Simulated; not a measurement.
# AlGaH (doublet): PBE, BLYP, r2SCAN, B97M-V, PBE0, B3LYP, wB97M-V, B2PLYP over vertical spin and charge gaps, def2-QZVPP, part 2 of 3

Gaussian basis; def2-QZVPP, all electrons in the functionals, frozen cores in the correlation of double hybrids and RPA.

## 14. B97M-V, charge 0, doublet

Contents of in.yaml:

```yaml
crystal:
  periodic: [false, false, false]
  atoms:
    - {symbol: Al, position_ang: [0.000000, 0.000000, 0.349567]}
    - {symbol: Ga, position_ang: [0.000000, 0.000000, -2.320933]}
    - {symbol: H, position_ang: [0.000000, 0.000000, 1.971367]}
basis:
  gaussian: {orbitals: "def2-QZVPP.json"}
magnetization: {spin_polarized: true, initial_magnetization: 1}
hamiltonian: {xc: {name: B97M-V}}
```

Run with:

```bash
$ dft run in.yaml --threads 1 --pin off --events-out ev --progress --plain --max-ram 2393MiB
```

What it wrote, cut to the lines that bear on the results:

```text
Functional definition: B97M-V
  name "B97M-V"
  cite "Mardirossian & Head-Gordon, J. Chem. Phys. 142, 074111 (2015) doi:10.1063/1.4907719"
  cite "Becke, J. Chem. Phys. 107, 8554 (1997) doi:10.1063/1.475007"
  cite "Vydrov & Van Voorhis, J. Chem. Phys. 133, 244103 (2010) doi:10.1063/1.3521275"
  # Of w^i u^j: cxij and so on, Table III.
[...]
  gx(w, u) = cx00 + cx01*u + cx02*u^2 + (cx10 + cx11*u)*w
[...]
  gos(w, u) = cos00 + cos01*u + cos03*u^3 + cos10*w + cos32*w^3*u^2
[...]
      + integral(e_c_pw_mod_opposite_spin*gos(b97_w_opposite, b97_u_opposite)) + vv10(b, c)
921 factors; their error is unknown
[...]
mean field -58979.14801281 eV, -2167.4437119683 hartree, gradient 2.8e-5 eV, S^2 0.754803; 2 other end points of the search recorded, 0 dependent functions left out
reference -58979.14807855 eV, -2167.4437143844 hartree; 23, 22 occupied and 166, 167 virtual orbitals, 921 factors
Total energy: -58979.14807855 eV, -2167.4437143844 hartree
```

Run time: 44 s. Hardware: 1 thread of Arm Neoverse V1, shared host; peak memory 0.54 GiB.

From the report: ⟨S²⟩ of the determinant 0.755 (pure doublet: 0.75).

## 15. B97M-V, charge 0, quartet

Changes to in.yaml since step 14:

```diff
@@ -8,3 +8,3 @@
   gaussian: {orbitals: "def2-QZVPP.json"}
-magnetization: {spin_polarized: true, initial_magnetization: 1}
+magnetization: {spin_polarized: true, initial_magnetization: 3}
 hamiltonian: {xc: {name: B97M-V}}
```

Same command.

What it wrote, cut to the lines that bear on the results:

```text
Functional definition: B97M-V
  name "B97M-V"
  cite "Mardirossian & Head-Gordon, J. Chem. Phys. 142, 074111 (2015) doi:10.1063/1.4907719"
  cite "Becke, J. Chem. Phys. 107, 8554 (1997) doi:10.1063/1.475007"
  cite "Vydrov & Van Voorhis, J. Chem. Phys. 133, 244103 (2010) doi:10.1063/1.3521275"
  # Of w^i u^j: cxij and so on, Table III.
[...]
  gx(w, u) = cx00 + cx01*u + cx02*u^2 + (cx10 + cx11*u)*w
[...]
  gos(w, u) = cos00 + cos01*u + cos03*u^3 + cos10*w + cos32*w^3*u^2
[...]
      + integral(e_c_pw_mod_opposite_spin*gos(b97_w_opposite, b97_u_opposite)) + vv10(b, c)
921 factors; their error is unknown
[...]
mean field -58978.06230573 eV, -2167.4038129689 hartree, gradient 6.2e-5 eV, S^2 3.753559; 0 other end points of the search recorded, 0 dependent functions left out
reference -58978.06237419 eV, -2167.4038154849 hartree; 24, 21 occupied and 165, 168 virtual orbitals, 921 factors
Total energy: -58978.06237419 eV, -2167.4038154849 hartree
```

Run time: 26 s. Hardware: 1 thread of Arm Neoverse V1, shared host; peak memory 0.36 GiB.

From the report: ⟨S²⟩ of the determinant 3.754 (pure quartet: 3.75).

From charge 0, doublet: +25.0 kcal/mol.

## 16. B97M-V, charge 1, singlet

Changes to in.yaml since step 15:

```diff
@@ -8,3 +8,4 @@
   gaussian: {orbitals: "def2-QZVPP.json"}
-magnetization: {spin_polarized: true, initial_magnetization: 3}
+total_charge: 1
+magnetization: {spin_polarized: true, initial_magnetization: 0}
 hamiltonian: {xc: {name: B97M-V}}
```

Same command.

What it wrote, cut to the lines that bear on the results:

```text
Functional definition: B97M-V
  name "B97M-V"
  cite "Mardirossian & Head-Gordon, J. Chem. Phys. 142, 074111 (2015) doi:10.1063/1.4907719"
  cite "Becke, J. Chem. Phys. 107, 8554 (1997) doi:10.1063/1.475007"
  cite "Vydrov & Van Voorhis, J. Chem. Phys. 133, 244103 (2010) doi:10.1063/1.3521275"
  # Of w^i u^j: cxij and so on, Table III.
[...]
  gx(w, u) = cx00 + cx01*u + cx02*u^2 + (cx10 + cx11*u)*w
[...]
  gos(w, u) = cos00 + cos01*u + cos03*u^3 + cos10*w + cos32*w^3*u^2
[...]
      + integral(e_c_pw_mod_opposite_spin*gos(b97_w_opposite, b97_u_opposite)) + vv10(b, c)
921 factors; their error is unknown
[...]
mean field -58972.95479669 eV, -2167.2161154739 hartree, gradient 1.5e-5 eV, S^2 0.000000; 1 other end points of the search recorded, 0 dependent functions left out
reference -58972.95486178 eV, -2167.2161178659 hartree; 22, 22 occupied and 167, 167 virtual orbitals, 921 factors
Total energy: -58972.95486178 eV, -2167.2161178659 hartree
```

Wall time 28 s (1 thread of Arm Neoverse V1, shared host); peak memory 0.34 GiB.

From the report: ⟨S²⟩ of the determinant 0.000 (pure singlet: 0.00).

From charge 0, doublet: +142.8 kcal/mol.

## 17. B97M-V, charge 1, triplet

Changes to in.yaml since step 16:

```diff
@@ -9,3 +9,3 @@
 total_charge: 1
-magnetization: {spin_polarized: true, initial_magnetization: 0}
+magnetization: {spin_polarized: true, initial_magnetization: 2}
 hamiltonian: {xc: {name: B97M-V}}
```

Same command.

What it wrote, cut to the lines that bear on the results:

```text
Functional definition: B97M-V
  name "B97M-V"
  cite "Mardirossian & Head-Gordon, J. Chem. Phys. 142, 074111 (2015) doi:10.1063/1.4907719"
  cite "Becke, J. Chem. Phys. 107, 8554 (1997) doi:10.1063/1.475007"
  cite "Vydrov & Van Voorhis, J. Chem. Phys. 133, 244103 (2010) doi:10.1063/1.3521275"
  # Of w^i u^j: cxij and so on, Table III.
[...]
  gx(w, u) = cx00 + cx01*u + cx02*u^2 + (cx10 + cx11*u)*w
[...]
  gos(w, u) = cos00 + cos01*u + cos03*u^3 + cos10*w + cos32*w^3*u^2
[...]
      + integral(e_c_pw_mod_opposite_spin*gos(b97_w_opposite, b97_u_opposite)) + vv10(b, c)
921 factors; their error is unknown
[...]
mean field -58971.49045301 eV, -2167.1623018361 hartree, gradient 4.6e-5 eV, S^2 2.003056; 1 other end points of the search recorded, 0 dependent functions left out
reference -58971.49053104 eV, -2167.1623047038 hartree; 23, 21 occupied and 166, 168 virtual orbitals, 921 factors
Total energy: -58971.49053104 eV, -2167.1623047038 hartree
```

Run time: 38 s. Hardware: 1 thread of Arm Neoverse V1, shared host; peak memory 0.46 GiB.

From the report: ⟨S²⟩ of the determinant 2.003 (pure triplet: 2.00).

From charge 0, doublet: +176.6 kcal/mol.

## 18. PBE0, charge 0, doublet

Changes to in.yaml since step 17:

```diff
@@ -8,4 +8,4 @@
   gaussian: {orbitals: "def2-QZVPP.json"}
-total_charge: 1
-magnetization: {spin_polarized: true, initial_magnetization: 2}
-hamiltonian: {xc: {name: B97M-V}}
+magnetization: {spin_polarized: true, initial_magnetization: 1}
+hamiltonian: {xc: {name: PBE0}}
+output: {orbitals: {seedname: orbitals}}
```

The command is unchanged.

What it wrote, cut to the lines that bear on the results:

```text
Functional definition: PBE0
  name "PBE0"
  cite "Adamo & Barone, J. Chem. Phys. 110, 6158 (1999) doi:10.1063/1.478522"
  cite "Perdew, Burke & Ernzerhof, Phys. Rev. Lett. 77, 3865 (1996) doi:10.1103/PhysRevLett.77.3865"
  parent pbe
[...]
1043 factors; their error is unknown
[...]
mean field -58980.81646781 eV, -2167.5050265589 hartree, gradient 1.6e-5 eV, S^2 0.757152; 2 other end points of the search recorded, 0 dependent functions left out
reference -58980.81650283 eV, -2167.5050278456 hartree; 23, 22 occupied and 166, 167 virtual orbitals, 1043 factors
Total energy: -58980.81650283 eV, -2167.5050278456 hartree
```

Run time: 23 s. Hardware: 1 thread of Arm Neoverse V1, shared host; peak memory 0.46 GiB.

From the report: ⟨S²⟩ of the determinant 0.757 (pure doublet: 0.75).

## 19. PBE0, charge 0, quartet

Changes to in.yaml since step 18:

```diff
@@ -8,3 +8,3 @@
   gaussian: {orbitals: "def2-QZVPP.json"}
-magnetization: {spin_polarized: true, initial_magnetization: 1}
+magnetization: {spin_polarized: true, initial_magnetization: 3}
 hamiltonian: {xc: {name: PBE0}}
```

The command is unchanged.

What it wrote, cut to the lines that bear on the results:

```text
Functional definition: PBE0
  name "PBE0"
  cite "Adamo & Barone, J. Chem. Phys. 110, 6158 (1999) doi:10.1063/1.478522"
  cite "Perdew, Burke & Ernzerhof, Phys. Rev. Lett. 77, 3865 (1996) doi:10.1103/PhysRevLett.77.3865"
  parent pbe
[...]
1043 factors; their error is unknown
[...]
mean field -58979.85753987 eV, -2167.4697866068 hartree, gradient 4.3e-5 eV, S^2 3.756423; 1 other end points of the search recorded, 0 dependent functions left out
reference -58979.85757738 eV, -2167.4697879852 hartree; 24, 21 occupied and 165, 168 virtual orbitals, 1043 factors
Total energy: -58979.85757738 eV, -2167.4697879852 hartree
```

Run time: 13 s. Hardware: 1 thread of Arm Neoverse V1, shared host; peak memory 0.45 GiB.

From the report: ⟨S²⟩ of the determinant 3.756 (pure quartet: 3.75).

From charge 0, doublet: +22.1 kcal/mol.

## 20. PBE0, charge 1, singlet

Changes to in.yaml since step 19:

```diff
@@ -8,3 +8,4 @@
   gaussian: {orbitals: "def2-QZVPP.json"}
-magnetization: {spin_polarized: true, initial_magnetization: 3}
+total_charge: 1
+magnetization: {spin_polarized: true, initial_magnetization: 0}
 hamiltonian: {xc: {name: PBE0}}
```

Launched as before.

What it wrote, cut to the lines that bear on the results:

```text
Functional definition: PBE0
  name "PBE0"
  cite "Adamo & Barone, J. Chem. Phys. 110, 6158 (1999) doi:10.1063/1.478522"
  cite "Perdew, Burke & Ernzerhof, Phys. Rev. Lett. 77, 3865 (1996) doi:10.1103/PhysRevLett.77.3865"
  parent pbe
[...]
1043 factors; their error is unknown
[...]
mean field -58974.57145428 eV, -2167.2755265446 hartree, gradient 5.8e-6 eV, S^2 0.000000; 1 other end points of the search recorded, 0 dependent functions left out
reference -58974.57148795 eV, -2167.2755277819 hartree; 22, 22 occupied and 167, 167 virtual orbitals, 1043 factors
Total energy: -58974.57148795 eV, -2167.2755277819 hartree
```

Run time: 18 s. Hardware: 1 thread of Arm Neoverse V1, shared host; peak memory 0.46 GiB.

From the report: ⟨S²⟩ of the determinant 0.000 (pure singlet: 0.00).

From charge 0, doublet: +144.0 kcal/mol.

## 21. PBE0, charge 1, triplet

Changes to in.yaml since step 20:

```diff
@@ -9,3 +9,3 @@
 total_charge: 1
-magnetization: {spin_polarized: true, initial_magnetization: 0}
+magnetization: {spin_polarized: true, initial_magnetization: 2}
 hamiltonian: {xc: {name: PBE0}}
```

Same command.

What it wrote, cut to the lines that bear on the results:

```text
Functional definition: PBE0
  name "PBE0"
  cite "Adamo & Barone, J. Chem. Phys. 110, 6158 (1999) doi:10.1063/1.478522"
  cite "Perdew, Burke & Ernzerhof, Phys. Rev. Lett. 77, 3865 (1996) doi:10.1103/PhysRevLett.77.3865"
  parent pbe
[...]
1043 factors; their error is unknown
[...]
mean field -58973.25471618 eV, -2167.2271373118 hartree, gradient 3.4e-5 eV, S^2 2.010604; 1 other end points of the search recorded, 0 dependent functions left out
reference -58973.25475685 eV, -2167.2271388066 hartree; 23, 21 occupied and 166, 168 virtual orbitals, 1043 factors
Total energy: -58973.25475685 eV, -2167.2271388066 hartree
```

Run time: 17 s. Hardware: 1 thread of Arm Neoverse V1, shared host; peak memory 0.45 GiB.

From the report: ⟨S²⟩ of the determinant 2.011 (pure triplet: 2.00).

From charge 0, doublet: +174.4 kcal/mol.

## 22. B3LYP, charge 0, doublet

Contents of in.yaml:

```yaml
crystal:
  periodic: [false, false, false]
  atoms:
    - {symbol: Al, position_ang: [0.000000, 0.000000, 0.349567]}
    - {symbol: Ga, position_ang: [0.000000, 0.000000, -2.320933]}
    - {symbol: H, position_ang: [0.000000, 0.000000, 1.971367]}
basis:
  gaussian: {orbitals: "def2-QZVPP.json"}
magnetization: {spin_polarized: true, initial_magnetization: 1}
hamiltonian: {xc: {name: B3LYP}}
```

Launched as before.

What it wrote, cut to the lines that bear on the results:

```text
Functional definition: B3LYP
  name "B3LYP"
  cite "Stephens, Devlin, Chabalowski & Frisch, J. Phys. Chem. 98, 11623 (1994) doi:10.1021/j100096a001"
  cite "Becke, Phys. Rev. A 38, 3098 (1988) doi:10.1103/PhysRevA.38.3098"
  cite "Lee, Yang & Parr, Phys. Rev. B 37, 785 (1988) doi:10.1103/PhysRevB.37.785"
  cite "Vosko, Wilk & Nusair, Can. J. Phys. 58, 1200 (1980) doi:10.1139/p80-159"
[...]
1019 factors; their error is unknown
[...]
mean field -58993.04250697 eV, -2167.9543252109 hartree, gradient 4.1e-5 eV, S^2 0.753859; 2 other end points of the search recorded, 0 dependent functions left out
reference -58993.04272563 eV, -2167.9543332465 hartree; 23, 22 occupied and 166, 167 virtual orbitals, 1019 factors
Total energy: -58993.04272563 eV, -2167.9543332465 hartree
```

It took 19 s on 1 thread of Arm Neoverse V1, shared host; peak memory 0.45 GiB.

From the report: ⟨S²⟩ of the determinant 0.754 (pure doublet: 0.75).

## 23. B3LYP, charge 0, quartet

Changes to in.yaml since step 22:

```diff
@@ -8,3 +8,3 @@
   gaussian: {orbitals: "def2-QZVPP.json"}
-magnetization: {spin_polarized: true, initial_magnetization: 1}
+magnetization: {spin_polarized: true, initial_magnetization: 3}
 hamiltonian: {xc: {name: B3LYP}}
```

Same command.

What it wrote, cut to the lines that bear on the results:

```text
Functional definition: B3LYP
  name "B3LYP"
  cite "Stephens, Devlin, Chabalowski & Frisch, J. Phys. Chem. 98, 11623 (1994) doi:10.1021/j100096a001"
  cite "Becke, Phys. Rev. A 38, 3098 (1988) doi:10.1103/PhysRevA.38.3098"
  cite "Lee, Yang & Parr, Phys. Rev. B 37, 785 (1988) doi:10.1103/PhysRevB.37.785"
  cite "Vosko, Wilk & Nusair, Can. J. Phys. 58, 1200 (1980) doi:10.1139/p80-159"
[...]
1019 factors; their error is unknown
[...]
mean field -58991.83932346 eV, -2167.9101090322 hartree, gradient 3.3e-5 eV, S^2 3.754470; 1 other end points of the search recorded, 0 dependent functions left out
reference -58991.83953698 eV, -2167.9101168790 hartree; 24, 21 occupied and 165, 168 virtual orbitals, 1019 factors
Total energy: -58991.83953698 eV, -2167.9101168790 hartree
```

It took 12 s on 1 thread of Arm Neoverse V1, shared host; peak memory 0.44 GiB.

From the report: ⟨S²⟩ of the determinant 3.754 (pure quartet: 3.75).

From charge 0, doublet: +27.7 kcal/mol.

## 24. B3LYP, charge 1, singlet

Changes to in.yaml since step 23:

```diff
@@ -8,3 +8,4 @@
   gaussian: {orbitals: "def2-QZVPP.json"}
-magnetization: {spin_polarized: true, initial_magnetization: 3}
+total_charge: 1
+magnetization: {spin_polarized: true, initial_magnetization: 0}
 hamiltonian: {xc: {name: B3LYP}}
```

Same command.

What it wrote, cut to the lines that bear on the results:

```text
Functional definition: B3LYP
  name "B3LYP"
  cite "Stephens, Devlin, Chabalowski & Frisch, J. Phys. Chem. 98, 11623 (1994) doi:10.1021/j100096a001"
  cite "Becke, Phys. Rev. A 38, 3098 (1988) doi:10.1103/PhysRevA.38.3098"
  cite "Lee, Yang & Parr, Phys. Rev. B 37, 785 (1988) doi:10.1103/PhysRevB.37.785"
  cite "Vosko, Wilk & Nusair, Can. J. Phys. 58, 1200 (1980) doi:10.1139/p80-159"
[...]
1019 factors; their error is unknown
[...]
mean field -58986.85751235 eV, -2167.7270308508 hartree, gradient 1.7e-5 eV, S^2 0.000000; 1 other end points of the search recorded, 0 dependent functions left out
reference -58986.85774941 eV, -2167.7270395626 hartree; 22, 22 occupied and 167, 167 virtual orbitals, 1019 factors
Total energy: -58986.85774941 eV, -2167.7270395626 hartree
```

Wall time 22 s (1 thread of Arm Neoverse V1, shared host); peak memory 0.48 GiB.

From the report: ⟨S²⟩ of the determinant 0.000 (pure singlet: 0.00).

From charge 0, doublet: +142.6 kcal/mol.

## 25. B3LYP, charge 1, triplet

Changes to in.yaml since step 24:

```diff
@@ -9,3 +9,3 @@
 total_charge: 1
-magnetization: {spin_polarized: true, initial_magnetization: 0}
+magnetization: {spin_polarized: true, initial_magnetization: 2}
 hamiltonian: {xc: {name: B3LYP}}
```

The command is unchanged.

What it wrote, cut to the lines that bear on the results:

```text
Functional definition: B3LYP
  name "B3LYP"
  cite "Stephens, Devlin, Chabalowski & Frisch, J. Phys. Chem. 98, 11623 (1994) doi:10.1021/j100096a001"
  cite "Becke, Phys. Rev. A 38, 3098 (1988) doi:10.1103/PhysRevA.38.3098"
  cite "Lee, Yang & Parr, Phys. Rev. B 37, 785 (1988) doi:10.1103/PhysRevB.37.785"
  cite "Vosko, Wilk & Nusair, Can. J. Phys. 58, 1200 (1980) doi:10.1139/p80-159"
[...]
1019 factors; their error is unknown
[...]
mean field -58985.35683207 eV, -2167.6718818676 hartree, gradient 2.4e-5 eV, S^2 2.008106; 1 other end points of the search recorded, 0 dependent functions left out
reference -58985.35706407 eV, -2167.6718903937 hartree; 23, 21 occupied and 166, 168 virtual orbitals, 1019 factors
Total energy: -58985.35706407 eV, -2167.6718903937 hartree
```

Run time: 18 s. Hardware: 1 thread of Arm Neoverse V1, shared host; peak memory 0.45 GiB.

From the report: ⟨S²⟩ of the determinant 2.008 (pure triplet: 2.00).

From charge 0, doublet: +177.2 kcal/mol.

(Continued in part 3 of 3.)
